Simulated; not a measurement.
# C₄H₉F₃NNb: single points with varied inputs

Aim: run C₄H₉F₃NNb under a spread of inputs, and see what each costs and gives.

The runs use an electronic-structure code, Gaussian basis; the settings change from run to run.

## 1. The geometry

The structure was relaxed beforehand with PBE0-D4 in a triple-zeta def2 set. Nb takes a core potential in def2 sets; no spin-orbit term is included.

SMILES `CC(C)(C)[N]=[Nb]([F])([F])[F]`, 18 atoms, charge 0, spin multiplicity 1.

Atoms are counted from 1 here; the program's logs count them from 0.

Bond lengths: C1–C2 1.527 Å, C1–H10 1.093 Å, C1–H11 1.092 Å, C1–H12 1.092 Å, C2–C3 1.527 Å, C2–C4 1.527 Å, C2–N5 1.439 Å, C3–H13 1.092 Å, C3–H14 1.092 Å, C3–H15 1.093 Å, C4–H16 1.093 Å, C4–H17 1.092 Å, C4–H18 1.092 Å, N5–Nb6 1.729 Å, Nb6–F7 1.873 Å, Nb6–F8 1.873 Å, Nb6–F9 1.873 Å. Angles: C2–C1–H10 110.1°, C2–C1–H11 110.6°, C2–C1–H12 110.6°, H10–C1–H11 108.5°, H10–C1–H12 108.5°, H11–C1–H12 108.4°, C1–C2–C3 110.4°, C1–C2–C4 110.4°, C1–C2–N5 108.5°, C3–C2–C4 110.4°, C3–C2–N5 108.5°, C4–C2–N5 108.5°, C2–C3–H13 110.6°, C2–C3–H14 110.6°, C2–C3–H15 110.1°, H13–C3–H14 108.4°, H13–C3–H15 108.5°, H14–C3–H15 108.5° and more.

As a file:

```xyz
18
charge 0, multiplicity 1
C    -0.4486   -0.9071   -1.4191
C    -0.0535   -0.4869   -0.0052
C     1.2787   -1.1215    0.3871
C    -1.1435   -0.8759    0.9909
N     0.0978    0.9435    0.0198
Nb    0.2793    2.6632    0.0486
F     2.0555    3.0132    0.5306
F    -0.9337    3.3155    1.3186
F    -0.1133    3.2787   -1.6768
H    -0.5715   -1.9916   -1.4687
H     0.3195   -0.6121   -2.1364
H    -1.3902   -0.4378   -1.7104
H     1.5739   -0.8064    1.3897
H     2.0646   -0.8279   -0.3114
H     1.1942   -2.2107    0.3765
H    -1.2809   -1.9598    0.9938
H    -0.8734   -0.5579    1.9996
H    -2.0926   -0.4070    0.7245
```

## 2. revPBE/x2c-TZVPPall

Set apart from the defaults: charge -1, multiplicity 2, D3(BJ) dispersion.

in.yaml reads:

```yaml
crystal:
  periodic: [false, false, false]
  atoms:
    - {symbol: C, position_ang: [-0.448622, -0.907050, -1.419059]}
    - {symbol: C, position_ang: [-0.053540, -0.486949, -0.005235]}
    - {symbol: C, position_ang: [1.278719, -1.121460, 0.387079]}
    - {symbol: C, position_ang: [-1.143479, -0.875895, 0.990858]}
    - {symbol: N, position_ang: [0.097773, 0.943546, 0.019846]}
    - {symbol: Nb, position_ang: [0.279291, 2.663228, 0.048556]}
    - {symbol: F, position_ang: [2.055538, 3.013162, 0.530620]}
    - {symbol: F, position_ang: [-0.933703, 3.315523, 1.318610]}
    - {symbol: F, position_ang: [-0.113277, 3.278708, -1.676814]}
    - {symbol: H, position_ang: [-0.571519, -1.991580, -1.468658]}
    - {symbol: H, position_ang: [0.319521, -0.612104, -2.136406]}
    - {symbol: H, position_ang: [-1.390194, -0.437813, -1.710372]}
    - {symbol: H, position_ang: [1.573900, -0.806447, 1.389702]}
    - {symbol: H, position_ang: [2.064563, -0.827935, -0.311418]}
    - {symbol: H, position_ang: [1.194189, -2.210730, 0.376492]}
    - {symbol: H, position_ang: [-1.280850, -1.959818, 0.993842]}
    - {symbol: H, position_ang: [-0.873442, -0.557905, 1.999606]}
    - {symbol: H, position_ang: [-2.092565, -0.406982, 0.724452]}
basis:
  gaussian: {orbitals: x2c-TZVPPall}
total_charge: -1
magnetization: {spin_polarized: true, initial_magnetization: 1}
hamiltonian: {xc: {name: revPBE}, dispersion: d3bj}
output: {forces: true}
```

Command:

```
> dft run in.yaml --threads 4 --pin off --events-out ev --progress --plain --max-ram 41984MiB --backend cuda --devices 0, --max-vram 37GiB
```

Log:

```text
Functional definition: revPBE
  name "revPBE"
  cite "Zhang & Yang, Phys. Rev. Lett. 80, 890 (1998) doi:10.1103/PhysRevLett.80.890"
  cite "Perdew, Burke & Ernzerhof, Phys. Rev. Lett. 77, 3865 (1996) doi:10.1103/PhysRevLett.77.3865"
  parameter kappa = 1.245
  parameter beta = 0.06672455060314922
  exchange = pbe_x(kappa = kappa, mu = beta*pi^2/3)
  correlation = pbe_c(beta = beta)
2406 factors; their error is unknown
mean field evaluation 1: about -117861.8514 eV, gradient 7.1e1 eV
mean field evaluation 2: about -117706.1730 eV, gradient 1.8e2 eV
mean field evaluation 4: about -117877.9287 eV, gradient 3.7e1 eV
mean field evaluation 8: about -117882.5589 eV, gradient 1.1e1 eV
mean field evaluation 16: about -117883.2185 eV, gradient 3.4e0 eV
mean field evaluation 32: about -117883.2507 eV, gradient 1.4e-4 eV
mean field evaluation 64: about -117883.1620 eV, gradient 2.0e-1 eV
mean field evaluation 96: about -117883.1467 eV, gradient 3.0e0 eV
mean field evaluation 128: about -117883.2388 eV, gradient 1.6e-1 eV
mean field -117883.25071930 eV, -4332.1295597970 hartree, gradient 2.0e-6 eV, S^2 0.751944; 10 other end points of the search recorded, 0 dependent functions left out
the calculation of the forces begins
reference -117883.25080032 eV, -4332.1295627744 hartree; 55, 54 occupied and 398, 399 virtual orbitals, 2406 factors
Total energy: -117884.39869803 eV, -4332.1717472373 hartree
Relativity: scalar
Atom 0 at    -0.448622    -0.907050    -1.419059 Å, force    -0.068659    -0.309226    -0.146451 eV/Å
Atom 1 at    -0.053540    -0.486949    -0.005235 Å, force     0.077948     0.761028     0.000402 eV/Å
Atom 2 at     1.278719    -1.121460     0.387079 Å, force     0.096341    -0.244533     0.033037 eV/Å
Atom 3 at    -1.143479    -0.875895     0.990858 Å, force    -0.113980    -0.222752     0.085563 eV/Å
Atom 4 at     0.097773     0.943546     0.019846 Å, force    -0.042143    -2.112392     0.657200 eV/Å
Atom 5 at     0.279291     2.663228     0.048556 Å, force     0.283501    -0.241617     1.186391 eV/Å
Atom 6 at     2.055538     3.013162     0.530620 Å, force     1.951404     0.320529    -0.323768 eV/Å
Atom 7 at    -0.933703     3.315523     1.318610 Å, force    -1.758980     0.695213     0.653722 eV/Å
Atom 8 at    -0.113277     3.278708    -1.676814 Å, force    -0.373542     1.637248    -2.052583 eV/Å
Atom 9 at    -0.571519    -1.991580    -1.468658 Å, force    -0.058929    -0.333810    -0.100296 eV/Å
Atom 10 at     0.319521    -0.612104    -2.136406 Å, force     0.198772     0.119633    -0.149626 eV/Å
Atom 11 at    -1.390194    -0.437813    -1.710372 Å, force    -0.218673     0.162204    -0.045624 eV/Å
Atom 12 at     1.573900    -0.806447     1.389702 Å, force     0.035652     0.169168     0.224705 eV/Å
Atom 13 at     2.064563    -0.827935    -0.311418 Å, force     0.178181     0.118392    -0.168292 eV/Å
Atom 14 at     1.194189    -2.210730     0.376492 Å, force     0.009706    -0.424887    -0.008050 eV/Å
Atom 15 at    -1.280850    -1.959818     0.993842 Å, force    -0.091806    -0.412180     0.018049 eV/Å
Atom 16 at    -0.873442    -0.557905     1.999606 Å, force     0.105868     0.160196     0.207722 eV/Å
Atom 17 at    -2.092565    -0.406982     0.724452 Å, force    -0.210662     0.157787    -0.072101 eV/Å
Dipole moment:    -0.158382    -0.662051    -0.349719 e Å
```

Run time: 26 s. Hardware: 1 × H100 (card shared with other runs) with 4 threads of AMD EPYC 7R13, shared host; peak host memory 1.2 GiB.

Largest force 2.652 eV/Å, ⟨S²⟩ 0.752.

## 3. wB97X-V/x2c-TZVPPall

This run has charge -1, multiplicity 2, finite nuclei.

in.yaml: that of step 2 with these lines changed.

```diff
@@ -22,6 +22,6 @@
 basis:
-  gaussian: {orbitals: x2c-TZVPPall}
+  gaussian: {orbitals: x2c-TZVPPall, nuclear_model: gaussian}
 total_charge: -1
 magnetization: {spin_polarized: true, initial_magnetization: 1}
-hamiltonian: {xc: {name: revPBE}, dispersion: d3bj}
+hamiltonian: {xc: {name: wB97X-V}}
 output: {forces: true}
```

Same command.

Log:

```text
Functional definition: wB97X-V
  name "wB97X-V"
  cite "Mardirossian & Head-Gordon, Phys. Chem. Chem. Phys. 16, 9904 (2014) doi:10.1039/C3CP54374A"
  cite "Becke, J. Chem. Phys. 107, 8554 (1997) doi:10.1063/1.475007"
  cite "Vydrov & Van Voorhis, J. Chem. Phys. 133, 244103 (2010) doi:10.1063/1.3521275"
  parameter omega = 0.3/bohr
  parameter cx = 0.167
  parameter cx1 = 0.603
  parameter cx2 = 1.194
  parameter css0 = 0.556
  parameter css1 = -0.257
  parameter cos0 = 1.219
  parameter cos1 = -1.850
  parameter b = 6.0
  parameter c = 0.01
  exchange = spin_sum(e_x_unif_sr(omega)*poly(b97_u_x, 1 - cx, cx1, cx2)) + cx*exact_x_sr(omega) + exact_x_lr(omega)
  correlation = spin_sum(e_c_pw_same_spin*poly(b97_u_same, css0, css1))
      + integral(e_c_pw_opposite_spin*poly(b97_u_opposite, cos0, cos1)) + vv10(b, c)
2499 factors; their error is unknown
546 factors; integrals over basis functions are off by at most 3.7e-5 eV
mean field evaluation 1: about -117867.2055 eV, gradient 5.4e1 eV
mean field evaluation 2: about -117833.0782 eV, gradient 1.2e2 eV
mean field evaluation 4: about -117878.9144 eV, gradient 6.0e0 eV
mean field evaluation 8: about -117879.0852 eV, gradient 3.1e-1 eV
mean field evaluation 16: about -117879.2838 eV, gradient 4.6e-1 eV
mean field evaluation 32: about -117879.8826 eV, gradient 2.9e-2 eV
mean field evaluation 64: about -117879.8215 eV, gradient 3.9e0 eV
mean field evaluation 96: about -117879.7369 eV, gradient 1.3e0 eV
mean field -117879.88278680 eV, -4332.0057905607 hartree, gradient 2.1e-8 eV, S^2 0.752096; 12 other end points of the search recorded, 0 dependent functions left out
the calculation of the forces begins
reference -117879.88278333 eV, -4332.0057904332 hartree; 55, 54 occupied and 398, 399 virtual orbitals, 2499 factors
Total energy: -117879.88278333 eV, -4332.0057904332 hartree
Relativity: scalar
Atom 0 at    -0.448622    -0.907050    -1.419059 Å, force    -0.035602    -0.328888    -0.009047 eV/Å
Atom 1 at    -0.053540    -0.486949    -0.005235 Å, force     0.119050     1.313647    -0.050266 eV/Å
Atom 2 at     1.278719    -1.121460     0.387079 Å, force    -0.016917    -0.375669    -0.008075 eV/Å
Atom 3 at    -1.143479    -0.875895     0.990858 Å, force    -0.060392    -0.373466     0.003574 eV/Å
Atom 4 at     0.097773     0.943546     0.019846 Å, force    -0.503843    -3.448966    -0.597392 eV/Å
Atom 5 at     0.279291     2.663228     0.048556 Å, force     0.229770    -0.406718     1.028927 eV/Å
Atom 6 at     2.055538     3.013162     0.530620 Å, force     2.570625     1.164548     0.722333 eV/Å
Atom 7 at    -0.933703     3.315523     1.318610 Å, force    -1.620679     1.588604     1.826957 eV/Å
Atom 8 at    -0.113277     3.278708    -1.676814 Å, force    -0.666807     1.133833    -2.966895 eV/Å
Atom 9 at    -0.571519    -1.991580    -1.468658 Å, force    -0.051312    -0.233947    -0.109861 eV/Å
Atom 10 at     0.319521    -0.612104    -2.136406 Å, force     0.044821     0.077701     0.016020 eV/Å
Atom 11 at    -1.390194    -0.437813    -1.710372 Å, force    -0.016920     0.084038     0.031048 eV/Å
Atom 12 at     1.573900    -0.806447     1.389702 Å, force    -0.014548     0.080994     0.032123 eV/Å
Atom 13 at     2.064563    -0.827935    -0.311418 Å, force    -0.011725     0.084522    -0.033127 eV/Å
Atom 14 at     1.194189    -2.210730     0.376492 Å, force     0.090351    -0.268603     0.042083 eV/Å
Atom 15 at    -1.280850    -1.959818     0.993842 Å, force    -0.109854    -0.249227     0.092910 eV/Å
Atom 16 at    -0.873442    -0.557905     1.999606 Å, force     0.042919     0.075453     0.017495 eV/Å
Atom 17 at    -2.092565    -0.406982     0.724452 Å, force     0.011062     0.082145    -0.038808 eV/Å
Dipole moment:    -0.034143    -0.567049     0.087749 e Å
```

It took 59 s on 1 × H100 (card shared with other runs) with 4 threads of AMD EPYC 7R13, shared host; peak host memory 1.5 GiB.

Largest force 3.536 eV/Å, ⟨S²⟩ 0.752.

## 4. B3LYP5/x2c-TZVPPall

This run has unrestricted orbitals.

in.yaml: that of step 3 with these lines changed.

```diff
@@ -22,6 +22,5 @@
 basis:
-  gaussian: {orbitals: x2c-TZVPPall, nuclear_model: gaussian}
-total_charge: -1
-magnetization: {spin_polarized: true, initial_magnetization: 1}
-hamiltonian: {xc: {name: wB97X-V}}
+  gaussian: {orbitals: x2c-TZVPPall}
+magnetization: {spin_polarized: true, initial_magnetization: 0}
+hamiltonian: {xc: {name: B3LYP5}}
 output: {forces: true}
```

Same command.

Log:

```text
Functional definition: B3LYP5
  name "B3LYP5"
  cite "Stephens, Devlin, Chabalowski & Frisch, J. Phys. Chem. 98, 11623 (1994) doi:10.1021/j100096a001"
  cite "Becke, Phys. Rev. A 38, 3098 (1988) doi:10.1103/PhysRevA.38.3098"
  cite "Lee, Yang & Parr, Phys. Rev. B 37, 785 (1988) doi:10.1103/PhysRevB.37.785"
  cite "Vosko, Wilk & Nusair, Can. J. Phys. 58, 1200 (1980) doi:10.1139/p80-159"
  parameter a0 = 0.2
  parameter ax = 0.72
  parameter ac = 0.81
  exchange = (1 - a0 - ax)*slater_x + ax*b88_x + a0*exact_x
  correlation = (1 - ac)*vwn5_c + ac*lyp_c
2510 factors; their error is unknown
mean field evaluation 1: about -117854.1436 eV, gradient 8.7e1 eV
mean field evaluation 2: about -117372.3261 eV, gradient 3.2e2 eV
mean field evaluation 4: about -117880.5209 eV, gradient 2.8e1 eV
mean field evaluation 8: about -117883.2599 eV, gradient 2.7e-1 eV
mean field evaluation 16: about -117883.4804 eV, gradient 1.9e-3 eV
mean field -117883.48042981 eV, -4332.1380015027 hartree, gradient 3.8e-5 eV, S^2 0.000000; 0 other end points of the search recorded, 0 dependent functions left out
the calculation of the forces begins
reference -117883.48083186 eV, -4332.1380162776 hartree; 54, 54 occupied and 399, 399 virtual orbitals, 2510 factors
Total energy: -117883.48083186 eV, -4332.1380162776 hartree
Relativity: scalar
Atom 0 at    -0.448622    -0.907050    -1.419059 Å, force    -0.074564    -0.092976    -0.261018 eV/Å
Atom 1 at    -0.053540    -0.486949    -0.005235 Å, force    -0.007434    -0.069811    -0.001062 eV/Å
Atom 2 at     1.278719    -1.121460     0.387079 Å, force     0.244258    -0.132335     0.072113 eV/Å
Atom 3 at    -1.143479    -0.875895     0.990858 Å, force    -0.202642    -0.087110     0.183637 eV/Å
Atom 4 at     0.097773     0.943546     0.019846 Å, force    -0.018383    -0.172179    -0.003405 eV/Å
Atom 5 at     0.279291     2.663228     0.048556 Å, force     0.018643     0.173375     0.003332 eV/Å
Atom 6 at     2.055538     3.013162     0.530620 Å, force     0.400771     0.101380     0.108564 eV/Å
Atom 7 at    -0.933703     3.315523     1.318610 Å, force    -0.269677     0.169295     0.285328 eV/Å
Atom 8 at    -0.113277     3.278708    -1.676814 Å, force    -0.085636     0.161261    -0.386692 eV/Å
Atom 9 at    -0.571519    -1.991580    -1.468658 Å, force    -0.002190     0.042847    -0.026270 eV/Å
Atom 10 at     0.319521    -0.612104    -2.136406 Å, force    -0.045913    -0.024936     0.009657 eV/Å
Atom 11 at    -1.390194    -0.437813    -1.710372 Å, force     0.039483    -0.033715    -0.011630 eV/Å
Atom 12 at     1.573900    -0.806447     1.389702 Å, force     0.009611    -0.029836    -0.042836 eV/Å
Atom 13 at     2.064563    -0.827935    -0.311418 Å, force    -0.014900    -0.028868     0.042152 eV/Å
Atom 14 at     1.194189    -2.210730     0.376492 Å, force     0.031077     0.038728     0.008447 eV/Å
Atom 15 at    -1.280850    -1.959818     0.993842 Å, force    -0.015549     0.043439     0.020060 eV/Å
Atom 16 at    -0.873442    -0.557905     1.999606 Å, force    -0.033938    -0.025575    -0.032055 eV/Å
Atom 17 at    -2.092565    -0.406982     0.724452 Å, force     0.026983    -0.032985     0.031678 eV/Å
Dipole moment:    -0.047839    -0.452325    -0.007865 e Å
```

Run time: 7 s. Hardware: 1 × H100 (card shared with other runs) with 4 threads of AMD EPYC 7R13, shared host; peak host memory 1.3 GiB.

Largest force 0.428 eV/Å, dipole 2.19 D, ⟨S²⟩ 0.000.

## 5. wB97M-V/def2-mTZVP

Set apart from the defaults: a grid of angular degree 11.

in.yaml: that of step 4 with these lines changed.

```diff
@@ -22,5 +22,3 @@
 basis:
-  gaussian: {orbitals: x2c-TZVPPall}
-magnetization: {spin_polarized: true, initial_magnetization: 0}
-hamiltonian: {xc: {name: B3LYP5}}
-output: {forces: true}
+  gaussian: {orbitals: def2-mTZVP, final_grid: {core_spheres: 5, valence_spheres: 4, degree: 11}}
+hamiltonian: {xc: {name: wB97M-V}}
```

Command:

```
> dft run in.yaml --threads 4 --pin off --events-out ev --progress --plain --max-ram 41984MiB --backend cpu
```

Log:

```text
Functional definition: wB97M-V
  name "wB97M-V"
  cite "Mardirossian & Head-Gordon, J. Chem. Phys. 144, 214110 (2016) doi:10.1063/1.4952647"
  cite "Becke, J. Chem. Phys. 107, 8554 (1997) doi:10.1063/1.475007"
  cite "Vydrov & Van Voorhis, J. Chem. Phys. 133, 244103 (2010) doi:10.1063/1.3521275"
  # Of w^i u^j: cxij and so on, Table III.
  parameter omega = 0.3/bohr
  parameter cx = 0.15
  parameter cx01 = 1.007
  parameter cx10 = 0.259
  parameter css00 = 0.443
  parameter css04 = -1.437
  parameter css10 = -4.535
  parameter css20 = -3.390
  parameter css43 = 4.278
  parameter cos00 = 1.000
  parameter cos10 = 1.358
  parameter cos20 = 2.924
  parameter cos21 = -8.812
  parameter cos60 = -1.390
  parameter cos61 = 9.142
  parameter b = 6.0
  parameter c = 0.01
  gx(w, u) = 1 - cx + cx01*u + cx10*w
  gss(w, u) = css00 + css04*u^4 + css10*w + css20*w^2 + css43*w^4*u^3
  gos(w, u) = cos00 + cos10*w + (cos20 + cos21*u)*w^2 + (cos60 + cos61*u)*w^6
  exchange = spin_sum(e_x_unif_sr(omega)*gx(b97_w, b97_u_x)) + cx*exact_x_sr(omega) + exact_x_lr(omega)
  correlation = spin_sum(e_c_pw_mod_same_spin*gss(b97_w, b97_u_same))
      + integral(e_c_pw_mod_opposite_spin*gos(b97_w_opposite, b97_u_opposite)) + vv10(b, c)
2039 factors; their error is unknown
547 factors; integrals over basis functions are off by at most 8.6e-6 eV
mean field evaluation 1: about -15470.6623 eV, gradient 1.0e2 eV
mean field evaluation 2: about -15410.5165 eV, gradient 2.1e2 eV
mean field evaluation 4: about -15489.8281 eV, gradient 1.4e1 eV
mean field evaluation 8: about -15490.2132 eV, gradient 5.8e-1 eV
mean field evaluation 16: about -15490.1699 eV, gradient 2.0e-3 eV
mean field -15490.16989799 eV, -569.2532441368 hartree, gradient 6.1e-5 eV, S^2 0.000000; 0 other end points of the search recorded, 0 dependent functions left out
reference -15490.16996848 eV, -569.2532467272 hartree; 40, 40 occupied and 172, 172 virtual orbitals, 2039 factors
Total energy: -15490.16996848 eV, -569.2532467272 hartree
```

Run time: 11 s. Hardware: 4 threads of AMD EPYC 7R13, shared host.

## 6. HSE06/STO-3G

in.yaml: that of step 5 with these lines changed.

```diff
@@ -22,3 +22,3 @@
 basis:
-  gaussian: {orbitals: def2-mTZVP, final_grid: {core_spheres: 5, valence_spheres: 4, degree: 11}}
-hamiltonian: {xc: {name: wB97M-V}}
+  gaussian: {orbitals: STO-3G}
+hamiltonian: {xc: {name: HSE06}}
```

Same command.

Log:

```text
Functional definition: HSE06
  name "HSE06"
  cite "Heyd, Scuseria & Ernzerhof, J. Chem. Phys. 118, 8207 (2003) doi:10.1063/1.1564060"
  cite "Krukau, Vydrov, Izmaylov & Scuseria, J. Chem. Phys. 125, 224106 (2006) doi:10.1063/1.2404663"
  cite "Heyd & Scuseria, J. Chem. Phys. 120, 7274 (2004) doi:10.1063/1.1668634"
  cite "Ernzerhof & Perdew, J. Chem. Phys. 109, 3313 (1998) doi:10.1063/1.476928"
  cite "Perdew, Burke & Ernzerhof, Phys. Rev. Lett. 77, 3865 (1996) doi:10.1103/PhysRevLett.77.3865"
  parent pbe
  parameter a = 0.25
  parameter omega = 0.11/bohr
  # The whole range is PBE's own exchange, as in plane waves. The composition of these papers is wPBEh.
  exchange = pbe_x - a*pbe_x_sr(omega) + a*exact_x_sr(omega)
  correlation = pbe_c
1044 factors; integrals over basis functions are off by at most 2.5e-4 eV
127 factors; integrals over basis functions are off by at most 1.8e-7 eV
mean field evaluation 1: about -114897.1721 eV, gradient 3.6e1 eV
mean field evaluation 2: about -114863.1647 eV, gradient 1.2e2 eV
mean field evaluation 4: about -114900.5802 eV, gradient 5.5e0 eV
mean field evaluation 8: about -114900.6034 eV, gradient 3.9e-1 eV
mean field evaluation 16: about -114900.6039 eV, gradient 2.3e-5 eV
mean field -114900.60391924 eV, -4222.5193116054 hartree, gradient 2.3e-5 eV, S^2 0.000000; 0 other end points of the search recorded, 0 dependent functions left out
reference -114900.60395125 eV, -4222.5193127816 hartree; 54, 54 occupied and 22, 22 virtual orbitals, 1044 factors
Total energy: -114900.60395125 eV, -4222.5193127816 hartree
```

Run time: 3.5 s. Hardware: 4 threads of AMD EPYC 7R13, shared host.

(Continued in part 2 of 2.)
